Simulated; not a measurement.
# I: energies, forces and stress near the listed structure

Aim: see how energy, forces, stress and gap of I answer to moves of single atoms, further strains and shifts, distortions that keep the symmetry. Nothing is relaxed unless a step says so.

Computed with an electronic-structure code (DFT PBEsol, scalar-relativistic, plane waves, PAW, unless a step's input says otherwise).

1 further run of the same task is left out (set aside as unsound or not needed).

## Step 1: Starting point

The structure is orthorhombic, space group Cmce (No. 64). Conventional cell: a = 7.255 Å, b = 4.795 Å, c = 9.780 Å, α = 90.00°, β = 90.00°, γ = 90.00°. Around I (site symmetry m) lie 1 I at 2.70 Å.

Coordinates:

```
CELL_PARAMETERS angstrom
3.62750 -2.39750 0.00000
3.62750 2.39750 0.00000
0.00000 0.00000 9.78000
ATOMIC_POSITIONS crystal
I 0.85000 0.15000 0.11700
I 0.65000 0.35000 0.61700
I 0.15000 0.85000 0.88300
I 0.35000 0.65000 0.38300
```

The structure comes from the Crystallography Open Database.

## Step 2: A single atom displaced

Against the listed cell: atom 4 (I) moved by 0.38 Å.

Input file input.yaml:

```yaml
crystal:
  lattice:
    - [3.6275, -2.3975, 0.0]
    - [3.6275, 2.3975, 0.0]
    - [0.0, 0.0, 9.78]
  atoms:
    - { symbol: I, position: [0.85, 0.15, 0.117] }
    - { symbol: I, position: [0.65, 0.35, 0.617] }
    - { symbol: I, position: [0.15, 0.85, 0.883] }
    - { symbol: I, position: [0.31789848, 0.5816273642, 0.3814570552] }
basis:
  ecutwfc: 420
kpoints:
  mp_grid: { grid: [8, 8, 4] }
hamiltonian:
  xc: pbesol
scf:
  occupations: { method: gaussian, width: 0.02 }
output:
  forces: true
  stress: true
  eigenvalues: true
```

The run is started by

```sh
$ dft run input.yaml --threads 1 --pin off --max-ram 1331MiB --backend cpu --events-out ev --progress --plain --runs-dir out
```

The program printed:

```text
Warning: RAYON_NUM_THREADS=1 ignored (pool sized by the plan → 1); use --threads N
Engine: dft, aarch64-unknown-linux-gnu
Pseudopotentials: kind: paw
Pseudopotential: I, paw, valence charge 17, recommended cutoff 420 eV (normal), I.paw
Functional definition: PBEsol
  exchange = pbesol_x
  correlation = pbesol_c
Crystal: 4 atoms, lattice volume = 170.112 Å³
Basis set: ecut = 420 eV, 3329 PW (Γ), exchange–correlation on 60×60×144 points (8 copies of the dense FFT grid, shifted against one another)
Bands: 41, of which v1, the nominal top of the filled ones, is band 34 counted from 1 (33 counted from 0)
Symmetry: 1 space group operations
Space group: P1 (ITA 1), of the structure as read, at distance tolerance 5.5e-5 Å
k-points: 132 of 256 (time reversal used)
Non-local potential: I, projectors of the file, l = 0: 2, l = 1: 2, l = 2: 2, l = 3: 2
PAW form: soft (Blöchl's): semilocal exchange-correlation on the pseudo side does not see the compensation charge
PAW frozen core: I, regenerated for the run's functional, and the local potential with it (the file was generated under x = pbe(κ = 0.804, μ = 0.2195149727645171), c = pbe(β = 0.06672455060314922))
PAW one-centre angular grid: I, 590 points (default); XC on 64 Gauss nodes
Initial density: superposition of atomic densities (neutral atoms: chi_scale 0, normalization atom), corrected by the library's trained network
Initial wavefunctions: pseudopotential atomic-orbital guess
Functional: x = pbesol(κ = 0.804, μ = 0.12345679012345678), c = pbesol(β = 0.046)
SCF iter   1: F=—  HF=-29728.950333 eV  |F-HF|=—  |Δ(HF+E_count)|=         —  Δρ=1.89e-3  dr2=4.33e-3  ethr=1.77e-3  ⟨swp⟩=9.6  Hψ=26617  notcnv=0  defer=7
preconditioner: auto → Resta (q_TF=auto, 2.342 Å⁻¹)  ε∞=3.2  [insulator: Δε(μ)=1.027 eV  Ē_g=10.112 eV  σ=0.020 eV  W_gap=1.00  n_scr=36 (ndim 8)  ℏωp=15.1 eV  f_vac=0.070  D(μ)=0.00/eV (n_scr^D=0)  ε∞_Penn≈3.2]
SCF iter   2: F=—  HF=-29728.949973 eV  |F-HF|=—  |Δ(HF+E_count)|=   3.60e-4  Δρ=1.14e-3  dr2=1.78e-3  ethr=6.37e-6  ⟨swp⟩=2.5  Hψ=9044  notcnv=0  defer=277
SCF iter   3: F=—  HF=-29728.950209 eV  |F-HF|=—  |Δ(HF+E_count)|=   2.36e-4  Δρ=3.80e-4  dr2=3.79e-4  ethr=2.61e-6  ⟨swp⟩=2.0  Hψ=10252  notcnv=0  defer=145
automatic band count: iteration 3 solves 40 bands in place of 41: the levels show a gap, and the empty bands left out lie too high to hold charge; the band table lists the bands solved (type scf.n_extra_bands for more)
SCF iter   4: F=—  HF=-29728.950124 eV  |F-HF|=—  |Δ(HF+E_count)|=   8.45e-5  Δρ=1.39e-4  dr2=4.77e-5  ethr=5.58e-7  ⟨swp⟩=2.0  Hψ=8893  notcnv=0  defer=145
SCF iter   5: F=—  HF=-29728.950124 eV  |F-HF|=—  |Δ(HF+E_count)|=   6.39e-7  Δρ=4.69e-5  dr2=1.45e-5  ethr=7.01e-8  ⟨swp⟩=2.1  Hψ=9549  notcnv=0  defer=145
SCF iter   6: F=—  HF=-29728.950125 eV  |F-HF|=—  |Δ(HF+E_count)|=   1.03e-6  Δρ=1.91e-5  dr2=1.88e-6  ethr=2.14e-8  ⟨swp⟩=2.1  Hψ=6235  notcnv=0  defer=145
SCF iter   7: F=—  HF=-29728.950125 eV  |F-HF|=—  |Δ(HF+E_count)|=   3.17e-7  Δρ=5.85e-6  dr2=1.00e-7  ethr=2.76e-9  ⟨swp⟩=2.0  Hψ=6372  notcnv=0  defer=145
SCF iter   8: F=-29728.950125 eV  HF=-29728.950125 eV  |F-HF|=1.13e-8  |Δ(HF+E_count)|=   9.22e-8  Δρ=2.43e-6  dr2=2.55e-8  ethr=1.47e-10  ⟨swp⟩=10.7  Hψ=21454  notcnv=0
SCF 1 converged in 8 iterations: F = -29728.950125 eV  dr2 = 2.55e-8
SCF converged after 8 iterations
Free energy (F): -29728.950125 eV
Harris-Foulkes:  -29728.950125 eV  (|F-HF|=1.13e-8)
Internal energy: -29728.950125 eV  (E = F + TS)
E sigma→0 (E₀):  -29728.950125 eV
Fermi energy:    5.471909 eV
--- Per-component energies (eV) ---
  E_band       = -1596.258357
  E_kinetic    = 754.989290
  E_local      = -8202.389889  (includes V_loc(G=0)·N_el)
  E_nonlocal   = -359.468242
  E_hartree    = 4189.797217
  E_xc         = -506.913414
  E_vxc        = -511.140179  (∫ρ·V_xc dr)
  E_paw        = -18940.463110  (= ΣΔE_a)
  E_vpaw       = -1657.846463  (= ΣTr[D̂ρ^β])
  E_aug_tail   = 0.000051  (compensation charges beyond the density's cutoff)
  E_ewald      = -6666.150596
  E_core_change = 1.648568  (= ΣΔE_core)
  E_smearing   = -0.000000  (= −TS)
  E_closure    = 0.000000  (closes the sum)
  Σ components = -29728.950125   (vs F -29728.950125, Δ=0.00e0)
--- Forces (eV/Å), atoms counted from 1 ---
  atom   1  I     -0.10301760     0.24260267     0.45055099
  atom   2  I     -0.07124128    -0.29646525     0.54611648
  atom   3  I      0.03557617    -0.19487915    -0.49738828
  atom   4  I      0.13868477     0.24872574    -0.49927890
  max |Σ_I F_I| component: 1.60e-5 eV/Å
--- Stress (GPa, compression-positive) ---
        0.043180      -0.044784       0.112132
       -0.044784      -0.688745      -0.112658
        0.112131      -0.112657       0.237634
  P = ⅓ Tr σ = -0.1360 GPa (-1.360 kbar)
--- Band table (eV; the first three rows and the last of 132) ---
  k-point 0: bands = ["-40.1188", "-40.0559", "-40.0105", "-39.9968", "-39.9672", "-39.9504", "-39.9405", "-39.9365", "-39.9102", "-39.9037", "-39.8825", "-39.8530", "-39.6509", "-39.6484", "-39.6455", "-39.6429", "-39.6008", "-39.5981", "-39.5803", "-39.5784", "-8.8170", "-8.3137", "-6.8559", "-5.8554", "0.1983", "1.6051", "2.9331", "3.0825", "3.5687", "3.6144", "3.6607", "4.2244", "4.6969", "4.7311", "6.0264", "6.9003", "9.8891", "9.9535", "10.0989", "11.6815"]
  k-point 1: bands = ["-40.1188", "-40.0560", "-40.0105", "-39.9967", "-39.9672", "-39.9504", "-39.9405", "-39.9365", "-39.9102", "-39.9037", "-39.8825", "-39.8530", "-39.6509", "-39.6484", "-39.6455", "-39.6429", "-39.6008", "-39.5981", "-39.5802", "-39.5784", "-8.7641", "-8.4151", "-6.6882", "-5.9923", "0.3722", "1.3266", "3.0315", "3.3224", "3.5007", "3.5948", "3.6586", "4.1067", "4.6809", "4.7358", "6.0694", "6.6805", "10.0700", "10.2000", "10.2767", "11.5353"]
  k-point 2: bands = ["-40.1188", "-40.0561", "-40.0104", "-39.9967", "-39.9673", "-39.9504", "-39.9405", "-39.9365", "-39.9102", "-39.9037", "-39.8825", "-39.8530", "-39.6509", "-39.6484", "-39.6455", "-39.6429", "-39.6008", "-39.5981", "-39.5803", "-39.5784", "-8.6469", "-8.5753", "-6.3492", "-6.3059", "0.7960", "0.8265", "3.2314", "3.2871", "3.5902", "3.6453", "3.7667", "3.7930", "4.6688", "4.7394", "6.2471", "6.3404", "10.2889", "10.3856", "10.8286", "10.8912"]
  k-point 131: bands = ["-40.1187", "-40.0560", "-40.0104", "-39.9967", "-39.9672", "-39.9503", "-39.9405", "-39.9365", "-39.9102", "-39.9036", "-39.8825", "-39.8529", "-39.6506", "-39.6484", "-39.6453", "-39.6429", "-39.6005", "-39.5981", "-39.5800", "-39.5783", "-8.3445", "-8.2807", "-6.2190", "-6.1526", "0.7495", "0.8046", "1.4827", "1.5260", "2.8216", "2.8440", "3.5012", "3.5857", "3.8100", "3.8420", "6.0609", "6.1649", "10.6222", "10.8482", "11.3550", "11.6808"]
```

It took 1.7 min on 1 thread of an Arm CPU, shared host; peak memory 0.78 GiB.

Sizes of the forces (eV/Å): I1 0.52, I2 0.63, I3 0.54, I4 0.57.

## Step 3: A distortion of lower symmetry

What differs from the listed cell: strain xx, yy, zz, yz, xz, xy = +0.7, +6.3, -0.1, +0.0, +0.0, +0.0 %; atoms moved by 0.06 Å root mean square, at most 0.06 Å.

Input file input.yaml:

```yaml
crystal:
  lattice:
    - [3.653799375, -2.549093925, 0.0]
    - [3.653799375, 2.549093925, 0.0]
    - [0.0, 0.0, 9.7722738]
  atoms:
    - { symbol: I, position: [0.8380001478, 0.1619998522, 0.1174032741] }
    - { symbol: I, position: [0.6619998522, 0.3380001478, 0.6145740685] }
    - { symbol: I, position: [0.1619998522, 0.8380001478, 0.8854259315] }
    - { symbol: I, position: [0.3380001478, 0.6619998522, 0.3825967259] }
basis:
  ecutwfc: 420
kpoints:
  mp_grid: { grid: [8, 8, 4] }
hamiltonian:
  xc: pbesol
scf:
  occupations: { method: gaussian, width: 0.02 }
output:
  forces: true
  stress: true
  eigenvalues: true
  populations: true
```

The run is started by

```sh
$ dft run input.yaml --threads 1 --pin off --max-ram 1331MiB --backend cpu --events-out ev --progress --plain --runs-dir out
```

The program printed:

```text
Warning: RAYON_NUM_THREADS=1 ignored (pool sized by the plan → 1); use --threads N
[... 6 set-up lines as earlier in the session ...]
Crystal: 4 atoms, lattice volume = 182.036 Å³
Basis set: ecut = 420 eV, 3573 PW (Γ), exchange–correlation on 60×60×144 points (8 copies of the dense FFT grid, shifted against one another)
Bands: 41, of which v1, the nominal top of the filled ones, is band 34 counted from 1 (33 counted from 0)
Symmetry: 4 space group operations
Space group: Aem2 (ITA 39), of the structure as read, at distance tolerance 5.7e-5 Å
k-points: 63 of 256 (time reversal used)
[... 7 set-up lines as earlier in the session ...]
SCF iter   1: F=—  HF=-29728.853856 eV  |F-HF|=—  |Δ(HF+E_count)|=         —  Δρ=1.81e-3  dr2=4.26e-3  ethr=1.77e-3  ⟨swp⟩=9.9  Hψ=12702  notcnv=0  defer=1
preconditioner: auto → Resta (q_TF=auto, 2.315 Å⁻¹)  ε∞=3.2  [insulator: Δε(μ)=1.011 eV  Ē_g=9.887 eV  σ=0.020 eV  W_gap=1.00  n_scr=36 (ndim 8)  ℏωp=14.6 eV  f_vac=0.088  D(μ)=0.00/eV (n_scr^D=0)  ε∞_Penn≈3.2]
SCF iter   2: F=—  HF=-29728.853000 eV  |F-HF|=—  |Δ(HF+E_count)|=   8.56e-4  Δρ=1.07e-3  dr2=1.51e-3  ethr=6.26e-6  ⟨swp⟩=2.4  Hψ=4325  notcnv=0  defer=126
SCF iter   3: F=—  HF=-29728.853209 eV  |F-HF|=—  |Δ(HF+E_count)|=   2.09e-4  Δρ=3.42e-4  dr2=2.74e-4  ethr=2.22e-6  ⟨swp⟩=2.0  Hψ=4900  notcnv=0  defer=126
SCF iter   4: F=—  HF=-29728.853131 eV  |F-HF|=—  |Δ(HF+E_count)|=   7.85e-5  Δρ=1.19e-4  dr2=3.33e-5  ethr=4.02e-7  ⟨swp⟩=2.0  Hψ=4453  notcnv=0  defer=126
SCF iter   5: F=—  HF=-29728.853140 eV  |F-HF|=—  |Δ(HF+E_count)|=   9.71e-6  Δρ=3.24e-5  dr2=5.89e-6  ethr=4.90e-8  ⟨swp⟩=2.0  Hψ=4596  notcnv=0  defer=126
SCF iter   6: F=—  HF=-29728.853142 eV  |F-HF|=—  |Δ(HF+E_count)|=   1.31e-6  Δρ=1.68e-5  dr2=2.16e-6  ethr=8.66e-9  ⟨swp⟩=2.1  Hψ=3230  notcnv=0  defer=126
SCF iter   7: F=—  HF=-29728.853142 eV  |F-HF|=—  |Δ(HF+E_count)|=   3.49e-8  Δρ=5.46e-6  dr2=1.07e-7  ethr=3.18e-9  ⟨swp⟩=2.0  Hψ=2632  notcnv=0  defer=126
SCF iter   8: F=-29728.853142 eV  HF=-29728.853142 eV  |F-HF|=1.76e-9  |Δ(HF+E_count)|=   7.89e-8  Δρ=1.82e-6  dr2=7.44e-9  ethr=1.47e-10  ⟨swp⟩=12.4  Hψ=10984  notcnv=0
SCF 1 converged in 8 iterations: F = -29728.853142 eV  dr2 = 7.44e-9
SCF converged after 8 iterations
Free energy (F): -29728.853142 eV
Harris-Foulkes:  -29728.853142 eV  (|F-HF|=1.76e-9)
Internal energy: -29728.853142 eV  (E = F + TS)
E sigma→0 (E₀):  -29728.853142 eV
Fermi energy:    4.416611 eV
--- Per-component energies (eV) ---
  E_band       = -1642.427629
  E_kinetic    = 751.888959
  E_local      = -8400.022451  (includes V_loc(G=0)·N_el)
  E_nonlocal   = -359.991745
  E_hartree    = 4265.911149
  E_xc         = -505.203398
  E_vxc        = -508.858313  (∫ρ·V_xc dr)
  E_paw        = -18940.070191  (= ΣΔE_a)
  E_vpaw       = -1657.271632  (= ΣTr[D̂ρ^β])
  E_aug_tail   = 0.000064  (compensation charges beyond the density's cutoff)
  E_ewald      = -6543.014096
  E_core_change = 1.648568  (= ΣΔE_core)
  E_smearing   = -0.000000  (= −TS)
  E_closure    = -0.000000  (closes the sum)
  Σ components = -29728.853142   (vs F -29728.853142, Δ=0.00e0)
--- Forces (eV/Å), atoms counted from 1 ---
  atom   1  I     -0.00000000    -0.28219995    -0.05890234
  atom   2  I      0.00000000     0.28220179    -0.05176677
  atom   3  I      0.00000000     0.28220179     0.05176677
  atom   4  I     -0.00000000    -0.28219995     0.05890234
  max |Σ_I F_I| component: 3.66e-6 eV/Å
--- Stress (GPa, compression-positive) ---
       -0.127834       0.000000       0.000000
        0.000000      -2.893895       0.000000
        0.000000       0.000000      -3.509361
  P = ⅓ Tr σ = -2.1770 GPa (-21.770 kbar)
--- Band table (eV; the first three rows and the last of 63) ---
  k-point 0: bands = ["-40.7916", "-40.7890", "-40.7128", "-40.7103", "-40.6952", "-40.6938", "-40.6538", "-40.6526", "-40.6338", "-40.6337", "-40.5953", "-40.5953", "-40.3569", "-40.3567", "-40.3541", "-40.3535", "-40.3209", "-40.3208", "-40.3183", "-40.3179", "-9.1781", "-8.7358", "-7.5045", "-6.7490", "-0.0494", "0.8304", "2.2773", "2.3786", "2.7919", "2.9674", "3.0029", "3.2958", "3.7265", "3.8031", "5.1376", "5.5852", "9.1319", "9.1920", "9.7037", "10.5649", "11.3308"]
  k-point 1: bands = ["-40.7914", "-40.7893", "-40.7125", "-40.7106", "-40.6952", "-40.6938", "-40.6537", "-40.6526", "-40.6338", "-40.6337", "-40.5953", "-40.5953", "-40.3569", "-40.3567", "-40.3541", "-40.3535", "-40.3209", "-40.3208", "-40.3183", "-40.3179", "-9.1301", "-8.8257", "-7.3714", "-6.8465", "0.0507", "0.6480", "2.4524", "2.4914", "2.7597", "2.9725", "2.9977", "3.1833", "3.7375", "3.7916", "5.0980", "5.4149", "9.3105", "9.4978", "9.7881", "10.6048", "10.9900"]
  k-point 2: bands = ["-40.7910", "-40.7896", "-40.7120", "-40.7111", "-40.6952", "-40.6939", "-40.6537", "-40.6526", "-40.6338", "-40.6337", "-40.5953", "-40.5953", "-40.3569", "-40.3567", "-40.3541", "-40.3535", "-40.3209", "-40.3207", "-40.3183", "-40.3179", "-9.0111", "-8.9818", "-7.1038", "-7.0833", "0.3130", "0.3190", "2.5944", "2.6594", "2.8777", "2.8849", "2.9835", "2.9867", "3.7634", "3.7650", "5.1409", "5.1696", "9.6773", "9.6896", "10.1802", "10.2144", "10.7271"]
  k-point 62: bands = ["-40.7910", "-40.7896", "-40.7120", "-40.7111", "-40.6952", "-40.6939", "-40.6537", "-40.6526", "-40.6338", "-40.6336", "-40.5953", "-40.5951", "-40.3567", "-40.3566", "-40.3540", "-40.3536", "-40.3207", "-40.3206", "-40.3182", "-40.3179", "-8.7462", "-8.7221", "-7.0123", "-6.9975", "0.2638", "0.2710", "1.0102", "1.0522", "2.2519", "2.2994", "2.7090", "2.7120", "3.1614", "3.1899", "4.9204", "4.9432", "10.1300", "10.1432", "11.1355", "11.1656", "11.1747"]
--- Löwdin populations: 4 sites ---
  site symbol       q [e]
     0      I     16.9608
     1      I     16.9698
     2      I     16.9698
     3      I     16.9608
  spilling = 0.002042 (of n_electrons = 68.000000)
```

Run time: 63 s. Hardware: 1 thread of an Arm CPU, shared host; peak memory 0.55 GiB.

Per atom:

| atom | Löwdin electrons |
| --- | --- |
| I1 | 16.96 |
| I2 | 16.97 |
| I3 | 16.97 |
| I4 | 16.96 |

(Continued in part 2 of 2.)
